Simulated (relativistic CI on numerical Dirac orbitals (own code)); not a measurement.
**Ions with 13 electrons, Hs⁹⁵⁺ to Cn⁹⁹⁺: levels along an isoelectronic sequence**

Aim: follow the lowest levels of 13-electron ions as the nuclear charge grows, with one list of configurations.

The numbers are computed with relativistic CI on numerical Dirac orbitals (own code) version 4 (Dirac-Coulomb-Breit CI, KLI orbitals optimised for each configuration, model QED (radiative potential, 1s self-energy scaled to tabulated hydrogen-like ionisation energies)), except any that are marked as measured or tabulated.

**1. Starting point**

```
electrons      : 13
ions           : Hs⁹⁵⁺, Mt⁹⁶⁺, Ds⁹⁷⁺, Rg⁹⁸⁺, Cn⁹⁹⁺
configurations : [Ne] 3s2 3p; [Ne] 3s 3p2; [Ne] 3s2 3d; [Ne] 3p3; [Ne] 3s 3p 3d; [Ne] 3p2 3d; [Ne] 3p 3d2; [Ne] 3d3
```

**2. Hs⁹⁵⁺ (Z = 108)**

Settings, as recorded:

```ini
atom Hs  Z=108  charge=95  electrons=13
nucleus A=269  rms_radius_fm=5.9666
hamiltonian dirac-coulomb  breit=on  qed=on  c_scale=1
orbitals kli  potential=per-configuration
slater_scale 1
correlation none
mixing on
configurations
  [Ne] 3s2 3p
  [Ne] 3s 3p2
  [Ne] 3s2 3d
  [Ne] 3p3
  [Ne] 3s 3p 3d
  [Ne] 3p2 3d
  [Ne] 3p 3d2
  [Ne] 3d3
end
```

The run is started by

```console
$ python run_levels.py task.json out
```

task.json lists these runs, among others, and the program works through them in turn.

Main fields of the result record, rounded:

```text
status: converged
levels [i, E_cm, J2, conf, term, w_term, jj, w_jj, g, tau_s]:
  - [0, 0, 1, "3s2 3p", "2P*", 0.9995, "3p1/2", 0.9995, 0.6167, "-"]
  - [1, 2563760.9, 1, "3s 3p2", "4P", 0.4642, "3s 3p1/2^2", 0.9994, 1.983, 9.477e-12]
  - [2, 19887938, 3, "3s2 3p", "2P*", 0.9923, "3p3/2", 0.9923, 1.301, 8.145e-12]
  - [3, 21994284, 3, "3s 3p2", "4P", 0.841, "3s 3p1/2 3p3/2", 0.977, 1.561, 1.19e-12]
  - [4, 22247387, 5, "3s 3p2", "2D", 0.6519, "3s 3p1/2 3p3/2", 0.9956, 1.298, 1.991e-11]
  - [5, 22415732, 3, "3s2 3d", "2D", 0.3665, "3s 3p1/2 3p3/2", 0.6273, 0.9579, 9.002e-14]
  - [6, 22653145, 1, "3s 3p2", "2P", 0.674, "3s 3p1/2 3p3/2", 0.9988, 1.297, 7.802e-15]
  - [7, 23064843, 3, "3s2 3d", "2D", 0.6052, "3d3/2", 0.6052, 0.8449, 5.285e-15]
  - [8, 24694010, 3, "3s 3p 3d", "4F*", 0.6753, "3s 3p1/2 3d3/2", 0.9434, 0.5669, 1.317e-11]
  - [9, 24967254, 5, "3s 3p 3d", "2F*", 0.3806, "3s 3p1/2 3d3/2", 0.9981, 0.9813, 1.14e-11]
  - [10, 25024874, 3, "3p3", "2P*", 0.3016, "3p3/2", 0.6089, 1.171, 1.763e-13]
  - [11, 25375789, 1, "3s 3p 3d", "4D*", 0.5183, "3s 3p1/2 3d3/2", 0.9991, 0.414, 1.014e-14]
  - [12, 25591403, 3, "3s 3p 3d", "2P*", 0.2248, "3s 3p1/2 3d3/2", 0.6704, 1.246, 5.348e-15]
  - [13, 26569415, 5, "3s2 3d", "2D", 0.9904, "3d5/2", 0.9904, 1.171, 4.051e-13]
  - [14, 27767096, 3, "3p2 3d", "2D", 0.433, "3p1/2^2 3d3/2", 0.9929, 0.7648, 2.474e-12]
  - [15, 28717453, 5, "3s 3p 3d", "4P*", 0.384, "3s 3p1/2 3d5/2", 0.9996, 1.335, 4.123e-13]
  - [16, 28934210, 7, "3s 3p 3d", "2F*", 0.4181, "3s 3p1/2 3d5/2", 0.999, 1.206, 4.682e-13]
  - [17, 29076093, 5, "3s 3p 3d", "2F*", 0.493, "3s 3p1/2 3d5/2", 0.998, 1.015, 4.296e-13]
  - [18, 29109256, 3, "3s 3p 3d", "2P*", 0.3944, "3s 3p1/2 3d5/2", 0.9884, 1.113, 2.165e-13]
  - [19, 31750899, 5, "3p2 3d", "2D", 0.3683, "3p1/2^2 3d5/2", 0.9937, 1.171, 4.173e-13]
  - "... 20 more rows left out ..."
lines, the strongest and those to the lowest levels [upper, lower, type, S_au, A_per_s, branching]:
  - [2, 0, "M1", 1.114, 5.912e+10, 0.4815]
  - [2, 0, "E2", 0.0001292, 1.126e+10, 0.09167]
  - [3, 1, "M1", 1.232, 6.092e+10, 0.07252]
  - [4, 1, "E2", 0.0001668, 9.199e+09, 0.1832]
  - [8, 0, "E2", 2.066e-05, 5.313e+09, 0.06999]
  - [9, 0, "E2", 0.0001235, 2.236e+10, 0.2549]
  - [14, 1, "E2", 0.0001201, 3.419e+10, 0.08459]
  - [17, 0, "E2", 0.0002096, 8.129e+10, 0.03493]
  - [19, 1, "E2", 0.0001773, 7.01e+10, 0.02926]
  - [31, 7, "E1", 0.05696, 2.19e+14, 0.8122]
n_levels_all: 132
total_energy [Ha]: -28739.27767
configurations [conf, odd, states, E_av_cm, breit_Ha, qed_Ha, corr_Ha]:
  - ["3s2 3p", 1, 6, 1.32999e+07, 51.72, 47.88, "-"]
  - ["3s 3p2", 0, 30, 2.90331e+07, 51.78, 47.22, "-"]
  - ["3s2 3d", 0, 10, 2.50898e+07, 51.09, 47.69, "-"]
  - ["3p3", 1, 20, 4.50838e+07, 51.87, 46.57, "-"]
  - ["3s 3p 3d", 1, 120, 4.06861e+07, 51.14, 47.04, "-"]
  - ["3p2 3d", 0, 150, 5.66e+07, 51.23, 46.38, "-"]
  - ["3p 3d2", 1, 270, 6.82333e+07, 50.61, 46.19, "-"]
  - ["3d3", 0, 120, 7.9984e+07, 50.01, 46, "-"]
```

Wall time 0.21 s (1 thread of Intel Xeon Platinum 8375C at 2.90GHz (Ice Lake), shared host).

**3. Mt⁹⁶⁺ (Z = 109)**

The settings differ from step 2 so:

```diff
@@ -1,3 +1,3 @@
-atom Hs  Z=108  charge=95  electrons=13
-nucleus A=269  rms_radius_fm=5.9666
+atom Mt  Z=109  charge=96  electrons=13
+nucleus A=277  rms_radius_fm=6.0196
 hamiltonian dirac-coulomb  breit=on  qed=on  c_scale=1
```

From the record:

```text
status: converged
levels [i, E_cm, J2, conf, term, w_term, jj, w_jj, g, tau_s]:
  - [0, 0, 1, "3s2 3p", "2P*", 0.9995, "3p1/2", 0.9995, 0.6155, "-"]
  - [1, 2588906.7, 1, "3s 3p2", "4P", 0.4634, "3s 3p1/2^2", 0.9995, 1.98, 9.475e-12]
  - [2, 20941021, 3, "3s2 3p", "2P*", 0.9923, "3p3/2", 0.9923, 1.3, 7.004e-12]
  - [3, 23065601, 3, "3s 3p2", "4P", 0.8408, "3s 3p1/2 3p3/2", 0.9773, 1.56, 1.034e-12]
  - [4, 23321298, 5, "3s 3p2", "2D", 0.6525, "3s 3p1/2 3p3/2", 0.9958, 1.297, 1.912e-11]
  - [5, 23493433, 3, "3s2 3d", "2D", 0.3613, "3s 3p1/2 3p3/2", 0.6325, 0.9584, 7.75e-14]
  - [6, 23731862, 1, "3s 3p2", "2P", 0.6737, "3s 3p1/2 3p3/2", 0.9989, 1.297, 6.99e-15]
  - [7, 24153177, 3, "3s2 3d", "2D", 0.6105, "3d3/2", 0.6105, 0.8431, 4.741e-15]
  - [8, 25795246, 3, "3s 3p 3d", "4F*", 0.6745, "3s 3p1/2 3d3/2", 0.9427, 0.567, 1.131e-11]
  - [9, 26072354, 5, "3s 3p 3d", "2F*", 0.3816, "3s 3p1/2 3d3/2", 0.9982, 0.9802, 1.088e-11]
  - [10, 26128568, 3, "3p3", "2P*", 0.3034, "3p3/2", 0.6124, 1.171, 1.516e-13]
  - [11, 26488322, 1, "3s 3p 3d", "4D*", 0.5176, "3s 3p1/2 3d3/2", 0.9991, 0.414, 9.063e-15]
  - [12, 26705716, 3, "3s 3p 3d", "2P*", 0.2267, "3s 3p1/2 3d3/2", 0.6747, 1.244, 4.788e-15]
  - [13, 27817215, 5, "3s2 3d", "2D", 0.9906, "3d5/2", 0.9906, 1.17, 3.799e-13]
  - "... 26 more rows left out ..."
n_levels_all: 132
total_energy [Ha]: -29425.918165
configurations [conf, odd, states, E_av_cm, breit_Ha, qed_Ha, corr_Ha]:
  - ["3s2 3p", 1, 6, 1.40022e+07, 53.59, 49.55, "-"]
  - ["3s 3p2", 0, 30, 3.04601e+07, 53.64, 48.88, "-"]
  - ["3s2 3d", 0, 10, 2.62741e+07, 52.93, 49.35, "-"]
  - ["3p3", 1, 20, 4.72399e+07, 53.73, 48.2, "-"]
  - ["3s 3p 3d", 1, 120, 4.25935e+07, 52.98, 48.68, "-"]
  - ["3p2 3d", 0, 150, 5.92349e+07, 53.06, 48, "-"]
  - ["3p 3d2", 1, 270, 7.13484e+07, 52.42, 47.8, "-"]
  - ["3d3", 0, 120, 8.35807e+07, 51.8, 47.61, "-"]
```

Wall time 0.2 s (1 thread of Intel Xeon Platinum 8375C at 2.90GHz (Ice Lake), shared host).

**4. Ds⁹⁷⁺ (Z = 110)**

The settings differ from step 3 so:

```diff
@@ -1,3 +1,3 @@
-atom Mt  Z=109  charge=96  electrons=13
-nucleus A=277  rms_radius_fm=6.0196
+atom Ds  Z=110  charge=97  electrons=13
+nucleus A=282  rms_radius_fm=6.0522
 hamiltonian dirac-coulomb  breit=on  qed=on  c_scale=1
```

From the record:

```text
status: converged
levels [i, E_cm, J2, conf, term, w_term, jj, w_jj, g, tau_s]:
  - [0, 0, 1, "3s2 3p", "2P*", 0.9995, "3p1/2", 0.9995, 0.6142, "-"]
  - [1, 2612329.5, 1, "3s 3p2", "4P", 0.4626, "3s 3p1/2^2", 0.9995, 1.978, 9.497e-12]
  - [2, 22049021, 3, "3s2 3p", "2P*", 0.9922, "3p3/2", 0.9922, 1.299, 6.019e-12]
  - [3, 24190040, 3, "3s 3p2", "4P", 0.8408, "3s 3p1/2 3p3/2", 0.9777, 1.559, 8.961e-13]
  - [4, 24448251, 5, "3s 3p2", "2D", 0.6531, "3s 3p1/2 3p3/2", 0.996, 1.296, 1.827e-11]
  - [5, 24624783, 3, "3s2 3d", "2D", 0.3551, "3s 3p1/2 3p3/2", 0.6387, 0.959, 6.615e-14]
  - [6, 24863611, 1, "3s 3p2", "2P", 0.6735, "3s 3p1/2 3p3/2", 0.999, 1.297, 6.263e-15]
  - [7, 25295760, 3, "3s2 3d", "2D", 0.6171, "3d3/2", 0.6171, 0.841, 4.255e-15]
  - [8, 26949410, 3, "3s 3p 3d", "4F*", 0.6734, "3s 3p1/2 3d3/2", 0.9415, 0.5674, 9.365e-12]
  - [9, 27230493, 5, "3s 3p 3d", "2F*", 0.3825, "3s 3p1/2 3d3/2", 0.9983, 0.9791, 1.035e-11]
  - [10, 27284265, 3, "3p3", "2P*", 0.3057, "3p3/2", 0.6167, 1.17, 1.288e-13]
  - [11, 27654029, 1, "3s 3p 3d", "4D*", 0.5169, "3s 3p1/2 3d3/2", 0.9992, 0.4141, 8.093e-15]
  - [12, 27872625, 3, "3s 3p 3d", "2P*", 0.229, "3s 3p1/2 3d3/2", 0.6802, 1.242, 4.287e-15]
  - [13, 29125251, 5, "3s2 3d", "2D", 0.9907, "3d5/2", 0.9907, 1.17, 3.562e-13]
  - "... 26 more rows left out ..."
n_levels_all: 132
total_energy [Ha]: -30127.754433
configurations [conf, odd, states, E_av_cm, breit_Ha, qed_Ha, corr_Ha]:
  - ["3s2 3p", 1, 6, 1.47411e+07, 55.52, 51.26, "-"]
  - ["3s 3p2", 0, 30, 3.19586e+07, 55.57, 50.56, "-"]
  - ["3s2 3d", 0, 10, 2.75165e+07, 54.84, 51.05, "-"]
  - ["3p3", 1, 20, 4.95022e+07, 55.66, 49.87, "-"]
  - ["3s 3p 3d", 1, 120, 4.45939e+07, 54.88, 50.35, "-"]
  - ["3p2 3d", 0, 150, 6.19976e+07, 54.96, 49.66, "-"]
  - ["3p 3d2", 1, 270, 7.46129e+07, 54.29, 49.45, "-"]
  - ["3d3", 0, 120, 8.73484e+07, 53.65, 49.24, "-"]
```

Run time: 0.21 s. Hardware: 1 thread of Intel Xeon Platinum 8375C at 2.90GHz (Ice Lake), shared host.

**5. Rg⁹⁸⁺ (Z = 111)**

The settings differ from step 4 so:

```diff
@@ -1,2 +1,2 @@
-atom Ds  Z=110  charge=97  electrons=13
+atom Rg  Z=111  charge=98  electrons=13
 nucleus A=282  rms_radius_fm=6.0522
```

From the record:

```text
status: converged
levels [i, E_cm, J2, conf, term, w_term, jj, w_jj, g, tau_s]:
  - [0, 0, 1, "3s2 3p", "2P*", 0.9995, "3p1/2", 0.9995, 0.6129, "-"]
  - [1, 2635179.8, 1, "3s 3p2", "4P", 0.4619, "3s 3p1/2^2", 0.9995, 1.975, 9.53e-12]
  - [2, 23215682, 3, "3s2 3p", "2P*", 0.9922, "3p3/2", 0.9922, 1.299, 5.171e-12]
  - [3, 25372445, 3, "3s 3p2", "4P", 0.8408, "3s 3p1/2 3p3/2", 0.9781, 1.559, 7.757e-13]
  - [4, 25633113, 5, "3s 3p2", "2D", 0.6536, "3s 3p1/2 3p3/2", 0.9962, 1.295, 1.733e-11]
  - [5, 25814221, 3, "3s2 3d", "2D", 0.3486, "3s 3p1/2 3p3/2", 0.6453, 0.9596, 5.637e-14]
  - [6, 26053253, 1, "3s 3p2", "2P", 0.6732, "3s 3p1/2 3p3/2", 0.999, 1.297, 5.61e-15]
  - [7, 26496765, 3, "3s2 3d", "2D", 0.6239, "3d3/2", 0.6239, 0.8389, 3.819e-15]
  - [8, 28161414, 3, "3s 3p 3d", "4F*", 0.6722, "3s 3p1/2 3d3/2", 0.9402, 0.5679, 7.637e-12]
  - [9, 28446520, 5, "3s 3p 3d", "2F*", 0.3834, "3s 3p1/2 3d3/2", 0.9983, 0.9779, 9.774e-12]
  - [10, 28497517, 3, "3p3", "2P*", 0.308, "3p3/2", 0.6211, 1.169, 1.091e-13]
  - [11, 28877761, 1, "3s 3p 3d", "4D*", 0.5162, "3s 3p1/2 3d3/2", 0.9992, 0.4141, 7.224e-15]
  - [12, 29097359, 3, "3s 3p 3d", "2P*", 0.2315, "3s 3p1/2 3d3/2", 0.686, 1.24, 3.839e-15]
  - [13, 30497375, 5, "3s2 3d", "2D", 0.9909, "3d5/2", 0.9909, 1.169, 3.34e-13]
  - "... 26 more rows left out ..."
n_levels_all: 132
total_energy [Ha]: -30845.770118
configurations [conf, odd, states, E_av_cm, breit_Ha, qed_Ha, corr_Ha]:
  - ["3s2 3p", 1, 6, 1.55191e+07, 57.53, 53, "-"]
  - ["3s 3p2", 0, 30, 3.35345e+07, 57.57, 52.28, "-"]
  - ["3s2 3d", 0, 10, 2.88209e+07, 56.82, 52.78, "-"]
  - ["3p3", 1, 20, 5.18806e+07, 57.65, 51.57, "-"]
  - ["3s 3p 3d", 1, 120, 4.66947e+07, 56.85, 52.06, "-"]
  - ["3p2 3d", 0, 150, 6.48992e+07, 56.93, 51.35, "-"]
  - ["3p 3d2", 1, 270, 7.80392e+07, 56.23, 51.13, "-"]
  - ["3d3", 0, 120, 9.13007e+07, 55.56, 50.91, "-"]
```

It took 0.21 s on 1 thread of Intel Xeon Platinum 8375C at 2.90GHz (Ice Lake), shared host.

**6. Cn⁹⁹⁺ (Z = 112)**

The settings differ from step 5 so:

```diff
@@ -1,3 +1,3 @@
-atom Rg  Z=111  charge=98  electrons=13
-nucleus A=282  rms_radius_fm=6.0522
+atom Cn  Z=112  charge=99  electrons=13
+nucleus A=285  rms_radius_fm=6.0716
 hamiltonian dirac-coulomb  breit=on  qed=on  c_scale=1
```

From the record:

```text
status: converged
levels [i, E_cm, J2, conf, term, w_term, jj, w_jj, g, tau_s]:
  - [0, 0, 1, "3s2 3p", "2P*", 0.9996, "3p1/2", 0.9996, 0.6116, "-"]
  - [1, 2651864.1, 1, "3s 3p2", "4P", 0.4612, "3s 3p1/2^2", 0.9996, 1.973, 9.634e-12]
  - [2, 24443068, 3, "3s2 3p", "2P*", 0.9921, "3p3/2", 0.9921, 1.298, 4.43e-12]
  - [3, 26609471, 3, "3s 3p2", "4P", 0.8412, "3s 3p1/2 3p3/2", 0.9788, 1.558, 6.668e-13]
  - [4, 26872424, 5, "3s 3p2", "2D", 0.6542, "3s 3p1/2 3p3/2", 0.9964, 1.294, 1.64e-11]
  - [5, 27060138, 3, "3s2 3d", "2D", 0.3385, "3s 3p1/2 3p3/2", 0.6555, 0.9606, 4.67e-14]
  - [6, 27297306, 1, "3s 3p2", "2P", 0.673, "3s 3p1/2 3p3/2", 0.9991, 1.298, 5.027e-15]
  - [7, 27756266, 3, "3s2 3d", "2D", 0.6347, "3d3/2", 0.6347, 0.8359, 3.436e-15]
  - [8, 29427463, 3, "3s 3p 3d", "4F*", 0.6693, "3s 3p1/2 3d3/2", 0.9372, 0.5701, 5.565e-12]
  - [9, 29716969, 5, "3s 3p 3d", "2F*", 0.3843, "3s 3p1/2 3d3/2", 0.9984, 0.9768, 9.203e-12]
  - [10, 29761367, 3, "3p3", "2P*", 0.3114, "3p3/2", 0.6277, 1.167, 8.886e-14]
  - [11, 30156055, 1, "3s 3p 3d", "4D*", 0.5155, "3s 3p1/2 3d3/2", 0.9993, 0.4141, 6.447e-15]
  - [12, 30374774, 3, "3s 3p 3d", "2P*", 0.2352, "3s 3p1/2 3d3/2", 0.6957, 1.237, 3.443e-15]
  - [13, 31935791, 5, "3s2 3d", "2D", 0.991, "3d5/2", 0.991, 1.168, 3.133e-13]
  - "... 26 more rows left out ..."
n_levels_all: 132
total_energy [Ha]: -31579.234835
configurations [conf, odd, states, E_av_cm, breit_Ha, qed_Ha, corr_Ha]:
  - ["3s2 3p", 1, 6, 1.63376e+07, 59.6, 54.75, "-"]
  - ["3s 3p2", 0, 30, 3.51853e+07, 59.64, 54.01, "-"]
  - ["3s2 3d", 0, 10, 3.01894e+07, 58.86, 54.51, "-"]
  - ["3p3", 1, 20, 5.43679e+07, 59.71, 53.28, "-"]
  - ["3s 3p 3d", 1, 120, 4.8894e+07, 58.89, 53.78, "-"]
  - ["3p2 3d", 0, 150, 6.79335e+07, 58.96, 53.05, "-"]
  - ["3p 3d2", 1, 270, 8.16219e+07, 58.24, 52.82, "-"]
  - ["3d3", 0, 120, 9.54333e+07, 57.54, 52.58, "-"]
```

Wall time 0.21 s (1 thread of Intel Xeon Platinum 8375C at 2.90GHz (Ice Lake), shared host).

**7. The sequence in one table**

```csv
ion,lowest level,LS (%),jj (%),excitation 1 (eV),excitation 2 (eV),excitation 3 (eV)
Hs⁹⁵⁺,3p 2P°1/2,100,100,317.87,2465.79,2726.94
Mt⁹⁶⁺,3p 2P°1/2,100,100,320.98,2596.36,2859.77
Ds⁹⁷⁺,3p 2P°1/2,100,100,323.89,2733.73,2999.18
Rg⁹⁸⁺,3p 2P°1/2,100,100,326.72,2878.38,3145.78
Cn⁹⁹⁺,3p 2P°1/2,100,100,328.79,3030.55,3299.15
```

Levels followed by label (eV):

```csv
Z,3p 2P°1/2,3p 2P°3/2,3s 3p2 4P3/2,3s 3p2 [3s 3p1/2 3p3/2] J=5/2,3s 3p2 [3s 3p1/2 3p3/2] J=1/2,3d 2D3/2 (ii)
108,0.00,2465.79,2726.94,2758.32,2808.63,2859.68
109,0.00,2596.36,2859.77,2891.47,2942.38,2994.61
110,0.00,2733.73,2999.18,3031.20,3082.69,3136.27
111,0.00,2878.38,3145.78,3178.10,3230.19,3285.18
112,0.00,3030.55,3299.15,3331.76,3384.43,3441.34
```

**8. Outcome**

| quantity | value |
| --- | --- |
| lowest level, first ion | 3p 2P°1/2 |
| lowest level, last ion | 3p 2P°1/2 |
| changes of the lowest level | none |
| interval 2P°1/2 to 2P°3/2 | 1.989e+07 to 2.444e+07 cm⁻¹ |
| mean jj purity of the low levels | 90 to 91 % |

What this shows: The lowest level stays 3p 2P°1/2 throughout. Over these ions the splitting within 3p 2P° follows Z^5.7, steeper than the fourth power of a bare nucleus: screening and higher orders in (Zα)² of the Dirac splitting both add to it. Only the listed configurations are in the model.
